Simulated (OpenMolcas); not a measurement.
# Nd³⁺ among point charges: CASSCF levels and susceptibility, part 2 of 2

Aim: the splitting of the states of Nd³⁺ in the field of 6 point charges, its lowest levels with spin-orbit coupling and its magnetic susceptibility.

OpenMolcas 26.06; ANO-RCC-VDZP, DKH2, active space 3 electrons in 7 orbitals (4f), orbitals: highest spin of each parity. Surroundings: 6 point charges of -0.5 e arranged as an octahedron (Oh), 2.63 Å from the ion.

## (5) State interaction with spin-orbit coupling

a.inp

```
&RASSI
NrOfJobIphs=2 35 89
1 2 3 4 5 6 7 8 9 10 11 12 13 14 15 16 17 18 19 20 21 22 23 24 25 26 27
28 29 30 31 32 33 34 35
1 2 3 4 5 6 7 8 9 10 11 12 13 14 15 16 17 18 19 20 21 22 23 24 25 26 27
28 29 30 31 32 33 34 35 36 37 38 39 40 41 42 43 44 45 46 47 48 49 50 51
52 53 54 55 56 57 58 59 60 61 62 63 64 65 66 67 68 69 70 71 72 73 74 75
76 77 78 79 80 81 82 83 84 85 86 87 88 89
IphNames
JOB001
JOB002
EJob
SpinOrbit
DIPRint=1.0
SOCoupling=1000.0
Subsets=2
Property=9
'ANGMOM' 1 'ANGMOM' 2 'ANGMOM' 3 'MLTPL  1' 1 'MLTPL  1' 2 'MLTPL  1' 3
'AMFI' 1 'AMFI' 2 'AMFI' 3
SOProperty=3
'ANGMOM' 1 'ANGMOM' 2 'ANGMOM' 3
```

Standard output:

```text
SPIN-FREE ENERGIES:
  (Shifted by EMIN (a.u.) =      -9616.5461577522)

 SF State       Relative EMIN(au)   Rel lowest level(eV)    D:o, cm**(-1)      L_eff

     1             0.0000000000        0.0000000000              0.0000         6.0
     2             0.0000076555        0.0002083170              1.6802         6.0
     3             0.0000076555        0.0002083170              1.6802         6.0
     4             0.0000076555        0.0002083170              1.6802         6.0
     5             0.0000113303        0.0003083119              2.4867         6.0
     6             0.0000113303        0.0003083119              2.4867         6.0
     7             0.0002134166        0.0058073628             46.8395         6.0
     8             0.0002134166        0.0058073628             46.8395         6.0
     9             0.0002134166        0.0058073628             46.8395         6.0
    10             0.0002348851        0.0063915503             51.5513         6.0
    11             0.0002348851        0.0063915503             51.5513         6.0
    12             0.0002348851        0.0063915503             51.5513         6.0
    13             0.0002665902        0.0072542888             58.5098         6.0
    36             0.0656714607        1.7870114813          14413.2196         5.0
    37             0.0656714607        1.7870114813          14413.2196         5.0
    38             0.0656714607        1.7870114813          14413.2196         5.0
    39             0.0657123493        1.7881241181          14422.1936         5.0
    40             0.0657123493        1.7881241181          14422.1936         5.0
    41             0.0657123493        1.7881241181          14422.1936         5.0
    42             0.0658302712        1.7913329362          14448.0745         5.0
    43             0.0658302712        1.7913329362          14448.0745         5.0
    44             0.0658503564        1.7918794814          14452.4827         5.0
    45             0.0658503564        1.7918794814          14452.4827         5.0
    46             0.0658503564        1.7918794814          14452.4827         5.0
    14             0.0666666472        1.8140918858          14631.6378         3.0
    15             0.0666666472        1.8140918858          14631.6378         3.0
    16             0.0666666472        1.8140918858          14631.6378         3.0
    17             0.0667738690        1.8170095409          14655.1703         0.0
    18             0.0668194747        1.8182505338          14665.1796         3.0
    19             0.0668194747        1.8182505338          14665.1796         3.0
    20             0.0668194747        1.8182505338          14665.1796         3.0
    21             0.0669670705        1.8222668212          14697.5731         3.0
    47             0.0874751937        2.3803212823          19198.5859         4.0
    48             0.0874814879        2.3804925564          19199.9673         4.0
    49             0.0874814879        2.3804925564          19199.9673         4.0
    50             0.0874814879        2.3804925564          19199.9673         4.0
    51             0.0874847112        2.3805802677          19200.6747         4.0
    52             0.0874847112        2.3805802677          19200.6747         4.0
    53             0.0875048642        2.3811286579          19205.0978         4.0
    54             0.0875048642        2.3811286579          19205.0978         4.0
Eigenvalues of complex Hamiltonian:
   -----------------------------------
  (Shifted by EMIN (a.u.) =      -9616.5461577522)

 SO State       Relative EMIN(au)   Rel lowest level(eV)    D:o, cm**(-1)     J-value

     1            -0.0169839993        0.0000000000              0.0000         3.6
     2            -0.0169839993        0.0000000000              0.0000         3.6
     3            -0.0169602268        0.0006468836              5.2175         3.6
     4            -0.0169602268        0.0006468836              5.2175         3.5
     5            -0.0169602268        0.0006468836              5.2175         3.6
     6            -0.0169602268        0.0006468836              5.2175         3.7
     7            -0.0167950176        0.0051424549             41.4767         3.4
     8            -0.0167950176        0.0051424549             41.4767         3.8
     9            -0.0167950176        0.0051424549             41.4767         3.7
    10            -0.0167950176        0.0051424549             41.4767         3.4
    11            -0.0078820265        0.2476772986           1997.6521         4.4
    12            -0.0078820265        0.2476772986           1997.6521         4.2
    13            -0.0078820265        0.2476772985           1997.6521         4.5
    14            -0.0078820265        0.2476772985           1997.6521         4.4
    15            -0.0078606318        0.2482594770           2002.3477         4.4
    16            -0.0078606318        0.2482594770           2002.3477         4.4
    17            -0.0077563522        0.2510970700           2025.2345         4.6
    18            -0.0077563522        0.2510970701           2025.2345         4.2
    19            -0.0077563522        0.2510970701           2025.2345         4.2
    20            -0.0077563522        0.2510970700           2025.2345         4.6
    21            -0.0077338666        0.2517089351           2030.1695         4.4
    22            -0.0077338666        0.2517089351           2030.1695         4.4
    23             0.0019344271        0.5147966079           4152.1147         5.1
    24             0.0019344271        0.5147966079           4152.1147         5.1
    25             0.0019344271        0.5147966078           4152.1147         5.4
    26             0.0019344271        0.5147966078           4152.1147         5.3
    27             0.0019428245        0.5150251136           4153.9577         5.2
    28             0.0019428245        0.5150251136           4153.9577         5.2
    29             0.0020541857        0.5180554047           4178.3986         5.2
    30             0.0020541857        0.5180554047           4178.3986         5.2
    31             0.0020767094        0.5186683062           4183.3420         5.3
    32             0.0020767094        0.5186683061           4183.3420         5.1
    33             0.0020767094        0.5186683062           4183.3420         5.3
    34             0.0020767094        0.5186683061           4183.3420         5.1
    35             0.0021047560        0.5194314937           4189.4975         5.2
    36             0.0021047560        0.5194314937           4189.4975         5.2
    37             0.0122505424        0.7955124050           6416.2403         6.0
    38             0.0122505424        0.7955124049           6416.2403         6.1
    39             0.0122505424        0.7955124050           6416.2403         6.0
    40             0.0122505424        0.7955124049           6416.2403         6.1
    41             0.0122531802        0.7955841838           6416.8192         6.0
Weights of the five most important spin-orbit-free states for each spin-orbit state.

 SO State  Total energy (au)           Spin-free states, spin, and weights
 -------------------------------------------------------------------------------------------------------
    1        -0.016984       5 1.5  0.2059    6 1.5  0.2059    2 1.5  0.1375    3 1.5  0.1375    4 1.5  0.1375
    2        -0.016984       5 1.5  0.2059    6 1.5  0.2059    2 1.5  0.1375    3 1.5  0.1375    4 1.5  0.1375
    3        -0.016960       4 1.5  0.1924    1 1.5  0.1900    3 1.5  0.1254    5 1.5  0.0864    6 1.5  0.0864
    4        -0.016960       2 1.5  0.1915    1 1.5  0.1900    3 1.5  0.1311    6 1.5  0.0864    5 1.5  0.0864
    5        -0.016960       2 1.5  0.2055    1 1.5  0.1900    3 1.5  0.1221    6 1.5  0.0864    5 1.5  0.0864
    6        -0.016960       4 1.5  0.2164    1 1.5  0.1900    3 1.5  0.1042    5 1.5  0.0864    6 1.5  0.0864
    7        -0.016795       9 1.5  0.1913   13 1.5  0.1659   10 1.5  0.1560   12 1.5  0.1402   11 1.5  0.1358
    8        -0.016795       7 1.5  0.1781   13 1.5  0.1659   11 1.5  0.1522   12 1.5  0.1478    8 1.5  0.1392
    9        -0.016795       7 1.5  0.1781   13 1.5  0.1659   10 1.5  0.1489   12 1.5  0.1487    8 1.5  0.1423
   10        -0.016795       9 1.5  0.1944   13 1.5  0.1659   11 1.5  0.1536   12 1.5  0.1393   10 1.5  0.1391
   11        -0.007882       4 1.5  0.2318    1 1.5  0.1522    5 1.5  0.1144    6 1.5  0.1144    3 1.5  0.1106
   12        -0.007882       4 1.5  0.2152    1 1.5  0.1522    3 1.5  0.1283    5 1.5  0.1144    6 1.5  0.1144
```

These steps: 45 s of run time, 1 thread of AMD EPYC 7R13 (Zen 3), shared host.

Spin-free states, with their symmetry labels:

```csv
state,degeneracy,E (cm-1),free-ion L (%)
4A2,1,0,I (100)
4T2,3,2,I (100)
4E,2,2,I (100)
4T2,3,47,I (100)
4T1,3,52,I (100)
4A1,1,59,I (100)
2T1,3,14413,H (100)
2T2,3,14422,H (100)
2E,2,14448,H (100)
2T1,3,14452,H (100)
4T1,3,14632,F (100)
4A1,1,14655,S (100)
4T2,3,14665,F (100)
4A2,1,14698,F (100)
2A1,1,19199,G (100)
2T1,3,19200,G (100)
2E,2,19201,G (100)
2T2,3,19205,G (100)
2T1,3,21715,K (100)
2T2,3,21721,K (100)
2A2,1,21758,K (100)
2T2,3,21775,K (100)
2E,2,21783,K (100)
2T1,3,21795,K (100)
```

With spin-orbit coupling:

| E (cm-1) | Degeneracy | Label | 2S+1 | J | abs mJ (%) | g |
| --- | --- | --- | --- | --- | --- | --- |
| 0.0 | 2 | Γ6 | 4 | 4.50 | 1/2 (58) | 2.68 2.68 2.68 |
| 5.2 | 4 | Γ8 | 4 | 4.50 | 3/2 (36) |  |
| 41.5 | 4 | Γ8 | 4 | 4.50 | 7/2 (46) |  |
| 1998 | 4 | Γ8 | 4 | 5.50 | 1/2 (44) |  |
| 2002 | 2 | Γ7 | 4 | 5.50 | 3/2 (46) | 3.53 3.53 3.53 |
| 2025 | 4 | Γ8 | 4 | 5.50 | 9/2 (41) |  |
| 2030 | 2 | Γ6 | 4 | 5.50 | 7/2 (73) | 3.55 3.55 3.55 |
| 4152 | 4 | Γ8 | 4 | 6.50 | 1/2 (42) |  |
| 4154 | 2 | Γ7 | 4 | 6.50 | 3/2 (47) | 4.03 4.03 4.03 |
| 4178 | 2 | Γ7 | 4 | 6.50 | 11/2 (44) | 3.30 3.30 3.30 |
| 4183 | 4 | Γ8 | 4 | 6.50 | 7/2 (35) |  |
| 4189 | 2 | Γ6 | 4 | 6.50 | 9/2 (69) | 5.54 5.54 5.54 |
| 6416 | 4 | Γ8 | 4 | 7.50 | 15/2 (33) |  |
| 6417 | 2 | Γ6 | 4 | 7.50 | 1/2 (52) | 6.00 6.00 6.00 |
| 6452 | 2 | Γ7 | 4 | 7.50 | 13/2 (40) | 6.80 6.80 6.80 |
| 6455 | 4 | Γ8 | 4 | 7.50 | 7/2 (33) |  |
| 6466 | 4 | Γ8 | 4 | 7.50 | 11/2 (44) |  |
| 15871 | 2 | Γ6 | 2 | 4.50 | 1/2 (58) | 3.51 3.51 3.51 |
| 15880 | 4 | Γ8 | 2 | 4.34 | 3/2 (42) |  |
| 15895 | 4 | Γ8 | 2 | 4.49 | 7/2 (43) |  |
| 15907 | 4 | Γ8 | 4 | 1.88 | 3/2 (50) |  |
| 17015 | 2 | Γ7 | 4 | 2.50 | 3/2 (83) | 1.76 1.76 1.76 |
| 17032 | 4 | Γ8 | 4 | 2.50 | 1/2 (50) |  |
| 17923 | 4 | Γ8 | 4 | 1.50 | 1/2 (50) |  |

The table of states holds 24 of 50 computed; the rest, higher up, is left out. Principal g values are given for doublets only; a zero marks a field direction without first-order Zeeman splitting.

Powder χT (cm³ K/mol): 1.12 at 2 K, 1.38 at 5 K, 1.47 at 10 K, 1.55 at 20 K, 1.63 at 50 K, 1.66 at 100 K, 1.67 at 150 K, 1.68 at 200 K, 1.69 at 250 K, 1.70 at 300 K.

Stevens parameters of the J = 9/2 multiplet, 41 cm⁻¹ wide (cm⁻¹): B40 = -9.902e-03, B44 = -4.951e-02, B60 = -2.862e-05, B64 = 6.010e-04.

Orbitals of the lowest block (energies include the constant potential of the surroundings):

```csv
shell,space,energy (hartree),mean occupation,⟨r²⟩ (bohr²)
1s,inactive,-1607.8442,2.000,0.000726
2s,inactive,-264.8059,2.000,0.0119
2p,inactive,-236.9702,6.000,0.00957
3s,inactive,-59.6911,2.000,0.0804
3p,inactive,-50.6669,6.000,0.0804
3d,inactive,-37.9505,10.000,0.0684
4s,inactive,-13.0905,2.000,0.415
4p,inactive,-10.0155,6.000,0.467
4d,inactive,-5.4757,10.000,0.576
4f,RAS2,,3.000,1.10
5s,inactive,-2.2583,2.000,2.43
5p,inactive,-1.3852,6.000,3.12
```

## (6) Results

What follows sums up all 2 parts.

| quantity | value |
| --- | --- |
| method | CASSCF |
| spin-free ground state | 4A2, 1-fold in its orbital part |
| first state of the same spin within the active space | 4T2 at 1.68 cm⁻¹ |
| lowest level | 2-fold Γ6, g = 2.68, 2.68, 2.68 |
| next level | 5.2 cm⁻¹ |
| χT at 300 K | 1.70 cm³ K/mol |
| effective moment at 300 K | 3.69 μB |

What this shows: The spin-free ground state (4A2) comes to 100 % from free-ion I terms and keeps the highest spin of the shell. The doublets rest on orbitals optimised for another spin in at least one step, which raises them against the optimised states. Not all states of the active space went into the spin-orbit step. High states of lower spin are left out of the spin-orbit mixing, and CASSCF puts spin-flip levels too high. This is an electrostatic model: the charges have no orbitals.
